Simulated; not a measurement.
# Al2O3: how settings move the results, part 2 of 4

Aim, for Al2O3: relax the cell with several choices of k mesh.

DFT LDA, scalar-relativistic, plane waves, PAW. The steps go on from the part before.

## 4. Relaxing with k mesh 3×3×3

The input, input.yaml:

```yaml
crystal:
  lattice:
    - [1.500843248, 0.8665122532, 5.76671378]
    - [-1.500843248, 0.8665122532, 5.76671378]
    - [0.0, -1.7330245065, 5.76671378]
  atoms:
    - { symbol: Al, position: [0.80706128, 0.80706128, 0.80706128] }
    - { symbol: Al, position: [0.30673961, 0.30673961, 0.30673961] }
    - { symbol: O, position: [0.97182741, 0.97182741, 0.97182741] }
    - { symbol: O, position: [0.41787587, 0.41787587, 0.41787587] }
    - { symbol: O, position: [0.19349481, 0.19349481, 0.19349481] }
basis:
  ecutwfc: 420
kpoints:
  mp_grid: { grid: [3, 3, 3] }
hamiltonian:
  xc: lda
scf:
  occupations: { method: gaussian, width: 0.02 }
output:
  forces: true
  stress: true
  eigenvalues: true
relax:
  adjacent_minimum: "off"
  f_tol: 0.01
  max_steps: 60
  cell: { stress_tol: 0.05 }
```

Run with:

```bash
> dft run input.yaml --threads 1 --pin off --max-ram 2560MiB --backend cpu --events-out ev --progress --plain --runs-dir out
```

What it wrote:

```text
Warning: RAYON_NUM_THREADS=1 ignored (pool sized by the plan → 1); use --threads N
basis.fft_grid_basis auto: the FFT boxes are laid along the combinations [[1, 0, -1], [0, 1, -1], [0, 0, 1]] of the cell's own vectors, 3.002, 3.002 and 6.021 Å long. The dense box has 24×24×45 points. Along the cell's own vectors, as sized, it would have 45×45×45, 3.52 times as many. Of the 6 symmetry operations that the crystal satisfies within crystal.symmetry.tolerance (time reversal apart; of a slab, those that keep its plane) the dense box along the cell's own vectors carries 6, and the one as laid loses 4 of those. basis.fft_grid_basis: typed keeps the cell's own vectors: state it where this run's energies or levels are differenced outside the engine with another run's, or held beside a run that keeps those vectors.
Engine: dft, x86_64-unknown-linux-gnu
Pseudopotentials: kind: paw
Pseudopotential: Al, paw, valence charge 3, recommended cutoff 420 eV (normal), Al.paw
Pseudopotential: O, paw, valence charge 6, recommended cutoff 420 eV (normal), O.paw
Functional definition: SPW92
  exchange = slater_x
  correlation = pw_c
Crystal: 5 atoms, lattice volume = 44.998 Å³
Basis set: ecut = 420 eV, 841 PW (Γ), FFT grids on a1−a3, a2−a3, a3
Bands: 17, of which v1, the nominal top of the filled ones, is band 12 counted from 1 (11 counted from 0)
Symmetry: 6 space group operations
Space group: R3m (ITA 160), of the structure as read, at distance tolerance 3.6e-5 Å
k-points: 6 of 27 (time reversal used)
Non-local potential: Al, projectors of the file, l = 0: 2, l = 1: 2, l = 2: 1
Non-local potential: O, projectors of the file, l = 0: 2, l = 1: 2, l = 2: 1
PAW form: soft (Blöchl's): semilocal exchange-correlation on the pseudo side does not see the compensation charge
PAW frozen core: Al, regenerated for the run's functional, and the local potential with it (the file was generated under x = pbe(κ = 0.804, μ = 0.2195149727645171), c = pbe(β = 0.06672455060314922))
PAW frozen core: O, regenerated for the run's functional, and the local potential with it (the file was generated under x = pbe(κ = 0.804, μ = 0.2195149727645171), c = pbe(β = 0.06672455060314922))
PAW one-centre angular grid: Al, 110 points (default); XC on 64 Gauss nodes
PAW one-centre angular grid: O, 110 points (default); XC on 64 Gauss nodes
Initial density: superposition of atomic densities (neutral atoms: chi_scale 0, normalization atom), corrected by the library's trained network
Initial wavefunctions: pseudopotential atomic-orbital guess
Functional: x = slater, c = lda
SCF iter   1: F=—  HF=-2699.292503 eV  |F-HF|=—  |Δ(HF+E_count)|=         —  Δρ=1.40e-2  dr2=7.93e-2  ethr=1.77e-3  ⟨swp⟩=6.3  Hψ=618  notcnv=0
preconditioner: auto → none  [insulator: Δε(μ)=4.059 eV  Ē_g=16.397 eV  σ=0.020 eV  W_gap=1.00  n_scr=10 (ndim 8)  ℏωp=27.1 eV  f_vac=0.000  D(μ)=0.00/eV (n_scr^D=0)  ε∞_Penn≈3.7]
SCF iter   2: F=—  HF=-2699.269262 eV  |F-HF|=—  |Δ(HF+E_count)|=   2.32e-2  Δρ=2.76e-3  dr2=2.41e-3  ethr=3.30e-4  ⟨swp⟩=2.7  Hψ=224  notcnv=0  defer=6
SCF iter   3: F=—  HF=-2699.268446 eV  |F-HF|=—  |Δ(HF+E_count)|=   8.16e-4  Δρ=1.03e-3  dr2=2.40e-4  ethr=1.00e-5  ⟨swp⟩=3.0  Hψ=169  notcnv=0  defer=6
SCF iter   4: F=—  HF=-2699.268353 eV  |F-HF|=—  |Δ(HF+E_count)|=   9.31e-5  Δρ=7.23e-5  dr2=2.18e-6  ethr=1.00e-6  ⟨swp⟩=2.0  Hψ=153  notcnv=0  defer=6
SCF iter   5: F=—  HF=-2699.268354 eV  |F-HF|=—  |Δ(HF+E_count)|=   9.52e-7  Δρ=1.61e-5  dr2=5.32e-8  ethr=9.10e-9  ⟨swp⟩=2.0  Hψ=145  notcnv=0  defer=6
SCF iter   6: F=-2699.268354 eV  HF=-2699.268354 eV  |F-HF|=4.66e-9  |Δ(HF+E_count)|=   5.58e-9  Δρ=4.82e-6  dr2=6.33e-9  ethr=2.22e-10  ⟨swp⟩=6.2  Hψ=451  notcnv=0
SCF 1 converged in 6 iterations: F = -2699.268354 eV  dr2 = 6.33e-9
relax step   1: F+E_penalty+E_count = -2699.26835358 eV  Δ(F+E_penalty+E_count) = +0.000e0 eV  max|allowed force component| = 5.340e-2 eV/Å  Δτ_max = 0.0000 Å  P = -3.844 GPa  Ω = 44.998 Å³  (6 SCF iters, dr2 threshold 1.00e-7 eV, accepted)
Crystal: 5 atoms, lattice volume = 44.625 Å³
Basis set: ecut = 420 eV, 823 PW (Γ), FFT grids on a1−a3, a2−a3, a3
Initial density: handed on by an earlier stage of this run
Initial wavefunctions: those handed on with the density
iter 1 solved again at ethr=5.77e-6 eV; its pass at ethr=3.10e-3 eV (dr2=1.38e-3 eV) is discarded
SCF iter   1: F=—  HF=-2699.280098 eV  |F-HF|=—  |Δ(HF+E_count)|=         —  Δρ=1.95e-3  dr2=1.44e-3  ethr=5.77e-6  ⟨swp⟩=2.3  Hψ=593  notcnv=0
preconditioner: auto → none  [insulator: Δε(μ)=4.276 eV  Ē_g=16.597 eV  σ=0.020 eV  W_gap=1.00  n_scr=10 (ndim 8)  ℏωp=27.2 eV  f_vac=0.000  D(μ)=0.00/eV (n_scr^D=0)  ε∞_Penn≈3.7]
SCF iter   2: F=—  HF=-2699.279638 eV  |F-HF|=—  |Δ(HF+E_count)|=   4.60e-4  Δρ=4.22e-4  dr2=6.06e-5  ethr=5.77e-6  ⟨swp⟩=2.2  Hψ=178  notcnv=0
SCF iter   3: F=—  HF=-2699.279617 eV  |F-HF|=—  |Δ(HF+E_count)|=   2.12e-5  Δρ=1.46e-4  dr2=6.41e-6  ethr=2.52e-7  ⟨swp⟩=1.7  Hψ=146  notcnv=0
iter 4 did not close the SCF: its close was put off for the readings that it lacked (scf_convergence_deferred on its scf_iter line)
SCF iter   4: F=-2699.279614 eV  HF=-2699.279614 eV  |F-HF|=3.46e-8  |Δ(HF+E_count)|=   2.54e-6  Δρ=1.53e-5  dr2=5.88e-8  ethr=2.67e-8  ⟨swp⟩=2.0  Hψ=167  notcnv=0
iter 5 did not close the SCF: its close was put off for the readings that it lacked (scf_convergence_deferred on its scf_iter line)
SCF iter   5: F=-2699.279614 eV  HF=-2699.279614 eV  |F-HF|=5.58e-9  |Δ(HF+E_count)|=   1.26e-8  Δρ=5.03e-6  dr2=7.44e-9  ethr=2.45e-10  ⟨swp⟩=2.2  Hψ=157  notcnv=0
SCF iter   6: F=-2699.279614 eV  HF=-2699.279614 eV  |F-HF|=7.19e-11  |Δ(HF+E_count)|=   2.17e-9  Δρ=6.49e-7  dr2=1.30e-10  ethr=3.10e-11  ⟨swp⟩=1.2  Hψ=281  notcnv=0
SCF 2 converged in 6 iterations: F = -2699.279614 eV  dr2 = 1.30e-10
relax step   2: F+E_penalty+E_count = -2699.27961441 eV  Δ(F+E_penalty+E_count) = -1.126e-2 eV  max|allowed force component| = 5.366e-2 eV/Å  Δτ_max = 0.0041 Å  P = -1.971 GPa  Ω = 44.625 Å³  energy of the carried Pulay correction = +2.623e-3 eV  (6 SCF iters, dr2 threshold 5.00e-7 eV, accepted)
Crystal: 5 atoms, lattice volume = 44.229 Å³
Basis set: ecut = 420 eV, 817 PW (Γ), FFT grids on a1−a3, a2−a3, a3
iter 1 solved again at ethr=6.69e-6 eV; its pass at ethr=3.10e-3 eV (dr2=1.61e-3 eV) is discarded
SCF iter   1: F=—  HF=-2699.285802 eV  |F-HF|=—  |Δ(HF+E_count)|=         —  Δρ=2.00e-3  dr2=1.68e-3  ethr=6.69e-6  ⟨swp⟩=2.3  Hψ=602  notcnv=0
preconditioner: auto → none  [insulator: Δε(μ)=4.346 eV  Ē_g=16.689 eV  σ=0.020 eV  W_gap=1.00  n_scr=10 (ndim 8)  ℏωp=27.4 eV  f_vac=0.000  D(μ)=0.00/eV (n_scr^D=0)  ε∞_Penn≈3.7]
SCF iter   2: F=—  HF=-2699.285252 eV  |F-HF|=—  |Δ(HF+E_count)|=   5.50e-4  Δρ=3.98e-4  dr2=7.25e-5  ethr=6.69e-6  ⟨swp⟩=2.0  Hψ=176  notcnv=0
SCF iter   3: F=—  HF=-2699.285219 eV  |F-HF|=—  |Δ(HF+E_count)|=   3.24e-5  Δρ=1.34e-4  dr2=5.88e-6  ethr=3.02e-7  ⟨swp⟩=2.2  Hψ=159  notcnv=0
iter 4 did not close the SCF: its close was put off for the readings that it lacked (scf_convergence_deferred on its scf_iter line)
SCF iter   4: F=-2699.285217 eV  HF=-2699.285217 eV  |F-HF|=6.38e-8  |Δ(HF+E_count)|=   2.72e-6  Δρ=1.76e-5  dr2=9.65e-8  ethr=2.45e-8  ⟨swp⟩=2.2  Hψ=169  notcnv=0
iter 5 did not close the SCF: its close was put off for the readings that it lacked (scf_convergence_deferred on its scf_iter line)
SCF iter   5: F=-2699.285217 eV  HF=-2699.285217 eV  |F-HF|=1.72e-9  |Δ(HF+E_count)|=   2.77e-8  Δρ=3.66e-6  dr2=3.78e-9  ethr=4.02e-10  ⟨swp⟩=2.0  Hψ=151  notcnv=0
SCF iter   6: F=-2699.285217 eV  HF=-2699.285217 eV  |F-HF|=2.80e-10  |Δ(HF+E_count)|=  7.77e-10  Δρ=1.06e-6  dr2=3.64e-10  ethr=1.58e-11  ⟨swp⟩=1.0  Hψ=282  notcnv=0
SCF 3 converged in 6 iterations: F = -2699.285217 eV  dr2 = 3.64e-10
relax step   3: F+E_penalty+E_count = -2699.28521660 eV  Δ(F+E_penalty+E_count) = -5.602e-3 eV  max|allowed force component| = 3.569e-3 eV/Å  Δτ_max = 0.0024 Å  P = +0.097 GPa  Ω = 44.229 Å³  energy of the carried Pulay correction = +5.443e-3 eV  (6 SCF iters, dr2 threshold 5.00e-7 eV, accepted)
Crystal: 5 atoms, lattice volume = 44.244 Å³
iter 1 solved again at ethr=1.22e-8 eV; its pass at ethr=3.10e-3 eV (dr2=2.92e-6 eV) is discarded
SCF iter   1: F=—  HF=-2699.285112 eV  |F-HF|=—  |Δ(HF+E_count)|=         —  Δρ=8.71e-5  dr2=2.82e-6  ethr=1.22e-8  ⟨swp⟩=1.5  Hψ=546  notcnv=0
preconditioner: auto → none  [insulator: Δε(μ)=4.321 eV  Ē_g=16.671 eV  σ=0.020 eV  W_gap=1.00  n_scr=10 (ndim 8)  ℏωp=27.3 eV  f_vac=0.000  D(μ)=0.00/eV (n_scr^D=0)  ε∞_Penn≈3.7]
SCF iter   2: F=—  HF=-2699.285111 eV  |F-HF|=—  |Δ(HF+E_count)|=   9.31e-7  Δρ=1.59e-5  dr2=8.22e-8  ethr=1.17e-8  ⟨swp⟩=2.0  Hψ=158  notcnv=0
iter 3 did not close the SCF: its close was put off for the readings that it lacked (scf_convergence_deferred on its scf_iter line)
SCF iter   3: F=-2699.285111 eV  HF=-2699.285111 eV  |F-HF|=6.72e-9  |Δ(HF+E_count)|=   4.23e-8  Δρ=6.01e-6  dr2=9.50e-9  ethr=3.43e-10  ⟨swp⟩=2.0  Hψ=159  notcnv=0
iter 4 did not close the SCF: its close was put off for the readings that it lacked (scf_convergence_deferred on its scf_iter line)
SCF iter   4: F=-2699.285111 eV  HF=-2699.285111 eV  |F-HF|=1.71e-10  |Δ(HF+E_count)|=   5.67e-9  Δρ=8.11e-7  dr2=2.21e-10  ethr=3.96e-11  ⟨swp⟩=2.8  Hψ=177  notcnv=0
iter 5 did not close the SCF: its close was put off for the readings that it lacked (scf_convergence_deferred on its scf_iter line)
SCF iter   5: F=-2699.285111 eV  HF=-2699.285111 eV  |F-HF|=3.18e-12  |Δ(HF+E_count)|=  6.73e-11  Δρ=1.66e-7  dr2=6.50e-12  ethr=1.00e-12  ⟨swp⟩=2.0  Hψ=151  notcnv=0
SCF iter   6: F=-2699.285111 eV  HF=-2699.285111 eV  |F-HF|=1.36e-12  |Δ(HF+E_count)|=  1.36e-12  Δρ=3.90e-8  dr2=6.15e-13  ethr=1.00e-12  ⟨swp⟩=1.0  Hψ=228  notcnv=0
SCF 4 converged in 6 iterations: F = -2699.285111 eV  dr2 = 6.15e-13
relax step   4: F+E_penalty+E_count = -2699.28511068 eV  Δ(F+E_penalty+E_count) = +1.059e-4 eV  max|allowed force component| = 3.309e-3 eV/Å  Δτ_max = 0.0002 Å  P = +0.007 GPa  Ω = 44.244 Å³  energy of the carried Pulay correction = +5.331e-3 eV  (6 SCF iters, dr2 threshold 3.57e-8 eV, accepted)
Initial wavefunctions: pseudopotential atomic-orbital guess (no wavefunctions were taken with the density)
iter 1 solved again at ethr=2.32e-8 eV; its pass at ethr=3.10e-3 eV (dr2=5.58e-6 eV) is discarded
SCF iter   1: F=—  HF=-2699.279425 eV  |F-HF|=—  |Δ(HF+E_count)|=         —  Δρ=2.33e-4  dr2=3.42e-6  ethr=2.32e-8  ⟨swp⟩=3.2  Hψ=895  notcnv=0
SCF iter   2: F=—  HF=-2699.279427 eV  |F-HF|=—  |Δ(HF+E_count)|=   2.22e-6  Δρ=1.03e-4  dr2=6.05e-7  ethr=1.42e-8  ⟨swp⟩=2.7  Hψ=169  notcnv=0
SCF iter   3: F=—  HF=-2699.279427 eV  |F-HF|=—  |Δ(HF+E_count)|=   9.58e-8  Δρ=2.09e-5  dr2=2.72e-8  ethr=2.52e-9  ⟨swp⟩=1.0  Hψ=102  notcnv=0
SCF iter   4: F=—  HF=-2699.279427 eV  |F-HF|=—  |Δ(HF+E_count)|=   6.44e-9  Δρ=1.39e-6  dr2=3.07e-10  ethr=1.13e-10  ⟨swp⟩=2.0  Hψ=153  notcnv=0
iter 5 did not close the SCF: its close was put off for the readings that it lacked (scf_convergence_deferred on its scf_iter line)
SCF iter   5: F=-2699.279427 eV  HF=-2699.279427 eV  |F-HF|=1.73e-11  |Δ(HF+E_count)|=  3.91e-11  Δρ=3.79e-7  dr2=3.24e-11  ethr=1.28e-12  ⟨swp⟩=2.2  Hψ=157  notcnv=0
SCF iter   6: F=-2699.279427 eV  HF=-2699.279427 eV  |F-HF|=9.09e-13  |Δ(HF+E_count)|=  4.55e-12  Δρ=6.10e-8  dr2=1.03e-12  ethr=1.00e-12  ⟨swp⟩=3.0  Hψ=351  notcnv=0
SCF 5 converged in 6 iterations: F = -2699.279427 eV  dr2 = 1.03e-12
relax step   5: F+E_penalty+E_count = -2699.27942735 eV  Δ(F+E_penalty+E_count) = +5.683e-3 eV  max|allowed force component| = 3.023e-3 eV/Å  Δτ_max = 0.0000 Å  P = -0.184 GPa  Ω = 44.244 Å³  stress off target by 2.19e-1 GPa  SCF on the basis re-selected at this cell (its energy is not comparable with the rows above)  (6 SCF iters)
basis re-selected at this cell: Δ(F+E_penalty+E_count) = +5.683e-3 eV, ΔP = -0.191 GPa vs the last step (what re-selecting the basis moved, of the pressure what is left beyond the Pulay correction that the steps carried, after the strain that the cell walked since its last selection, with what the two solves' SCF thresholds leave and, on support functions, any second-order correction that the steps lacked; it is no measure of the basis error at this ecutwfc). The dense FFT grid was sized anew with the basis: this SCF ran on 24×24×40 points, the steps before it on 24×24×45, so part of this shift can come from that change (see relax.cell in the input reference). This SCF's stress stands 2.19e-1 GPa from its target on what of the cell is left free (relax.cell.stress_tol is 5.00e-2 GPa) and its largest allowed force component is 3.02e-3 eV/Å (relax.f_tol is 1.00e-2 eV/Å): not within both, so this SCF does not close the relaxation
Crystal: 5 atoms, lattice volume = 44.211 Å³
iter 1 solved again at ethr=5.13e-8 eV; its pass at ethr=3.10e-3 eV (dr2=1.23e-5 eV) is discarded
SCF iter   1: F=—  HF=-2699.279700 eV  |F-HF|=—  |Δ(HF+E_count)|=         —  Δρ=1.79e-4  dr2=1.26e-5  ethr=5.13e-8  ⟨swp⟩=2.3  Hψ=574  notcnv=0
preconditioner: auto → none  [insulator: Δε(μ)=4.329 eV  Ē_g=16.680 eV  σ=0.020 eV  W_gap=1.00  n_scr=10 (ndim 8)  ℏωp=27.4 eV  f_vac=0.000  D(μ)=0.00/eV (n_scr^D=0)  ε∞_Penn≈3.7]
SCF iter   2: F=—  HF=-2699.279695 eV  |F-HF|=—  |Δ(HF+E_count)|=   4.12e-6  Δρ=3.90e-5  dr2=5.76e-7  ethr=5.13e-8  ⟨swp⟩=2.0  Hψ=154  notcnv=0
iter 3 did not close the SCF: its close was put off for the readings that it lacked (scf_convergence_deferred on its scf_iter line)
SCF iter   3: F=-2699.279695 eV  HF=-2699.279695 eV  |F-HF|=2.61e-8  |Δ(HF+E_count)|=   2.39e-7  Δρ=1.33e-5  dr2=4.87e-8  ethr=2.40e-9  ⟨swp⟩=2.2  Hψ=159  notcnv=0
iter 4 did not close the SCF: its close was put off for the readings that it lacked (scf_convergence_deferred on its scf_iter line)
SCF iter   4: F=-2699.279695 eV  HF=-2699.279695 eV  |F-HF|=5.59e-10  |Δ(HF+E_count)|=   2.05e-8  Δρ=1.70e-6  dr2=8.46e-10  ethr=2.03e-10  ⟨swp⟩=2.0  Hψ=169  notcnv=0
iter 5 did not close the SCF: its close was put off for the readings that it lacked (scf_convergence_deferred on its scf_iter line)
SCF iter   5: F=-2699.279695 eV  HF=-2699.279695 eV  |F-HF|=2.32e-11  |Δ(HF+E_count)|=  2.94e-10  Δρ=3.91e-7  dr2=4.20e-11  ethr=3.53e-12  ⟨swp⟩=2.0  Hψ=152  notcnv=0
SCF iter   6: F=-2699.279695 eV  HF=-2699.279695 eV  |F-HF|=1.82e-12  |Δ(HF+E_count)|=  9.55e-12  Δρ=9.61e-8  dr2=2.98e-12  ethr=1.00e-12  ⟨swp⟩=1.0  Hψ=228  notcnv=0
SCF 6 converged in 6 iterations: F = -2699.279695 eV  dr2 = 2.98e-12
relax step   6: F+E_penalty+E_count = -2699.27969522 eV  Δ(F+E_penalty+E_count) = -2.679e-4 eV  max|allowed force component| = 2.397e-3 eV/Å  Δτ_max = 0.0005 Å  P = -0.007 GPa  Ω = 44.211 Å³  energy of the carried Pulay correction = +2.465e-4 eV  (6 SCF iters, dr2 threshold 1.20e-7 eV, accepted)
iter 1 solved again at ethr=1.93e-8 eV; its pass at ethr=3.10e-3 eV (dr2=4.62e-6 eV) is discarded
SCF iter   1: F=—  HF=-2699.279353 eV  |F-HF|=—  |Δ(HF+E_count)|=         —  Δρ=1.56e-5  dr2=1.32e-8  ethr=1.93e-8  ⟨swp⟩=3.2  Hψ=893  notcnv=0
preconditioner: auto → none  [insulator: Δε(μ)=4.327 eV  Ē_g=16.679 eV  σ=0.020 eV  W_gap=1.00  n_scr=10 (ndim 8)  ℏωp=27.4 eV  f_vac=0.000  D(μ)=0.00/eV (n_scr^D=0)  ε∞_Penn≈3.7]
SCF iter   2: F=—  HF=-2699.279351 eV  |F-HF|=—  |Δ(HF+E_count)|=   1.60e-6  Δρ=7.20e-6  dr2=2.53e-9  ethr=5.49e-11  ⟨swp⟩=2.2  Hψ=158  notcnv=0
SCF iter   3: F=—  HF=-2699.279351 eV  |F-HF|=—  |Δ(HF+E_count)|=   4.17e-9  Δρ=1.35e-6  dr2=1.20e-10  ethr=1.05e-11  ⟨swp⟩=1.3  Hψ=119  notcnv=0
iter 4 did not close the SCF: its close was put off for the readings that it lacked (scf_convergence_deferred on its scf_iter line)
SCF iter   4: F=-2699.279351 eV  HF=-2699.279351 eV  |F-HF|=0.00e0  |Δ(HF+E_count)|=  1.42e-10  Δρ=9.29e-8  dr2=1.22e-12  ethr=1.00e-12  ⟨swp⟩=2.0  Hψ=167  notcnv=0
iter 5 did not close the SCF: its close was put off for the readings that it lacked (scf_convergence_deferred on its scf_iter line)
SCF iter   5: F=-2699.279351 eV  HF=-2699.279351 eV  |F-HF|=9.09e-13  |Δ(HF+E_count)|=  9.09e-13  Δρ=2.22e-8  dr2=1.27e-13  ethr=1.00e-12  ⟨swp⟩=1.0  Hψ=102  notcnv=0
iter 6 did not close the SCF: its close was put off for the readings that it lacked (scf_convergence_deferred on its scf_iter line)
SCF iter   6: F=-2699.279351 eV  HF=-2699.279351 eV  |F-HF|=4.55e-13  |Δ(HF+E_count)|=  4.55e-13  Δρ=3.43e-9  dr2=4.16e-15  ethr=1.00e-12  ⟨swp⟩=1.0  Hψ=102  notcnv=0
iter 7 did not close the SCF: its close was put off for the readings that it lacked (scf_convergence_deferred on its scf_iter line)
SCF iter   7: F=-2699.279351 eV  HF=-2699.279351 eV  |F-HF|=0.00e0  |Δ(HF+E_count)|=  4.55e-13  Δρ=9.08e-10  dr2=2.47e-16  ethr=1.00e-12  ⟨swp⟩=1.0  Hψ=102  notcnv=0
SCF iter   8: F=-2699.279351 eV  HF=-2699.279351 eV  |F-HF|=4.55e-13  |Δ(HF+E_count)|=    0.00e0  Δρ=2.21e-10  dr2=1.70e-17  ethr=1.00e-12  ⟨swp⟩=1.0  Hψ=228  notcnv=0
SCF 7 converged in 8 iterations: F = -2699.279351 eV  dr2 = 1.70e-17
relax step   7: F+E_penalty+E_count = -2699.27935119 eV  Δ(F+E_penalty+E_count) = +3.440e-4 eV  max|allowed force component| = 2.415e-3 eV/Å  Δτ_max = 0.0000 Å  P = -0.012 GPa  Ω = 44.211 Å³  stress off target by 1.33e-2 GPa  SCF on the basis re-selected at this cell (its energy is not comparable with the rows above)  (8 SCF iters)
basis re-selected at this cell: Δ(F+E_penalty+E_count) = +3.440e-4 eV, ΔP = -0.006 GPa vs the last step (what re-selecting the basis moved, of the pressure what is left beyond the Pulay correction that the steps carried, after the strain that the cell walked since its last selection, with what the two solves' SCF thresholds leave and, on support functions, any second-order correction that the steps lacked; it is no measure of the basis error at this ecutwfc). This SCF's stress stands 1.33e-2 GPa from its target on what of the cell is left free (relax.cell.stress_tol is 5.00e-2 GPa) and its largest allowed force component is 2.41e-3 eV/Å (relax.f_tol is 1.00e-2 eV/Å): within both
SCF converged after 8 iterations
Free energy (F): -2699.279351 eV
Harris-Foulkes:  -2699.279351 eV  (|F-HF|=4.55e-13)
Internal energy: -2699.279351 eV  (E = F + TS)
E sigma→0 (E₀):  -2699.279351 eV
Fermi energy:    9.931594 eV
--- Per-component energies (eV) ---
  E_band       = 17.567337
  E_kinetic    = 588.262290
  E_local      = -1025.943472  (includes V_loc(G=0)·N_el)
  E_nonlocal   = 170.040461
  E_hartree    = 375.925222
  E_xc         = -301.595187
  E_vxc        = -345.390910  (∫ρ·V_xc dr)
  E_paw        = -1330.557560  (= ΣΔE_a)
  E_vpaw       = -121.259254  (= ΣTr[D̂ρ^β])
  E_aug_tail   = 0.007777  (compensation charges beyond the density's cutoff)
  E_ewald      = -1175.821080
  E_core_change = 0.402198  (= ΣΔE_core)
  E_smearing   = -0.000000  (= −TS)
  E_closure    = -0.000000  (closes the sum)
  Σ components = -2699.279351   (vs F -2699.279351, Δ=0.00e0)
--- Forces (eV/Å), atoms counted from 1 ---
  atom   1  Al    -0.00000000    -0.00000000     0.00240679
  atom   2  Al     0.00000000    -0.00000000     0.00097802
  atom   3  O      0.00000000    -0.00000000     0.00033341
  atom   4  O     -0.00000000     0.00000000    -0.00199475
  atom   5  O      0.00000000     0.00000000    -0.00176378
  max |Σ_I F_I| component: 4.03e-5 eV/Å
--- Stress (GPa, compression-positive) ---
       -0.011595       0.000000       0.000000
        0.000000      -0.011595       0.000000
        0.000000       0.000000      -0.013317
  P = ⅓ Tr σ = -0.0122 GPa (-0.122 kbar)
--- Band table (eV; the first three rows and the last of 6) ---
  k-point 0: bands = ["-11.9551", "-10.1122", "-8.9567", "2.6320", "3.2255", "3.8437", "3.8437", "5.7273", "5.7273", "6.6750", "6.6750", "7.7679", "12.0953", "15.3503", "15.5685", "20.0535", "20.0535"]
  k-point 1: bands = ["-10.9411", "-9.5936", "-8.7155", "0.7706", "2.1465", "3.0681", "3.3646", "4.5118", "4.9189", "5.7981", "6.6271", "6.8789", "14.5345", "15.8650", "17.2503", "19.2025", "19.8479"]
  k-point 2: bands = ["-10.8974", "-9.7114", "-8.6422", "0.8658", "1.9948", "2.9232", "3.2858", "5.0131", "5.1877", "5.8137", "6.4133", "6.5322", "14.5800", "16.2057", "16.5878", "19.1978", "20.1055"]
  k-point 5: bands = ["-10.8192", "-9.8675", "-8.5766", "1.0778", "2.3170", "3.0079", "3.3031", "3.5167", "5.1206", "6.3184", "6.4669", "6.9971", "14.3696", "15.7952", "17.4497", "19.1913", "19.6037"]
--- Relaxed structure (5 steps of the walk, 5 accepted, 2 SCFs on fresh bases) ---
  F+E_penalty+E_count = -2699.27935119 eV   max|allowed force component| = 2.415e-3 eV/Å   (the final SCF, on the basis selected at the relaxed cell)
  cell:  # Å, volume = 44.2107 Å³
    - [1.4966743347801161, 0.8641053300580371, 5.697476427145363]
    - [-1.4966743347801161, 0.8641053300580371, 5.697476427145363]
    - [3.5629620207394355e-19, -1.7282106601654734, 5.697476427137871]
  atoms:
    - { symbol: Al, position: [0.8070909582658259, 0.8070909582658259, 0.8070909582658261] }
    - { symbol: Al, position: [0.306652708327748, 0.306652708327748, 0.30665270832774805] }
    - { symbol: O, position: [0.971788256409137, 0.971788256409137, 0.9717882564091371] }
    - { symbol: O, position: [0.4180278403793175, 0.4180278403793175, 0.41802784037931756] }
    - { symbol: O, position: [0.19343921661797123, 0.19343921661797123, 0.19343921661797125] }
```

Wall time 8 s (1 thread of Intel Xeon at 2.50GHz (Skylake/Cascade Lake), shared host); peak memory 0.3 GiB.

Relaxation path:

| step | E - E(step 1) (eV/cell) | largest force component (eV/Å) | pressure (GPa) | volume (Å³) |
| --- | --- | --- | --- | --- |
| 1 | 0.0000 | 0.0534 | -3.84 | 45.00 |
| 2 | -0.0113 | 0.0537 | -1.97 | 44.63 |
| 3 | -0.0169 | 0.0036 | 0.10 | 44.23 |
| 4 | -0.0168 | 0.0033 | 0.01 | 44.24 |
| 5 | -0.0111 | 0.0030 | -0.18 | 44.24 |
| 6 | -0.0113 | 0.0024 | -0.01 | 44.21 |
| 7 | -0.0110 | 0.0024 | -0.01 | 44.21 |

Step 1 is the start. Steps 5, 7 each repeat the geometry before them on a plane-wave basis chosen anew, so the energy can jump there without any move.

Lengths and angles in the start's conventional setting:

|  | before | after | change |
| --- | --- | --- | --- |
| a (Å) | 3.002 | 2.993 | -0.3 % |
| b (Å) | 3.002 | 2.993 | -0.3 % |
| c (Å) | 17.300 | 17.092 | -1.2 % |
| volume (Å³/atom) | 9.00 | 8.84 | -1.7 % |
| shortest distance (Å) | 1.733 | 1.728 | -0.3 % |
| space group (0.01 Å) | R3m | R3m | same |

Forces and stress were held to the start's 6 operations: a distortion of lower symmetry was not tested.

This run gives -539.8559 eV/atom at zero smearing, volume 8.84 Å³/atom and a gap of 4.33 eV on the mesh.

(Continued in part 3 of 4.)
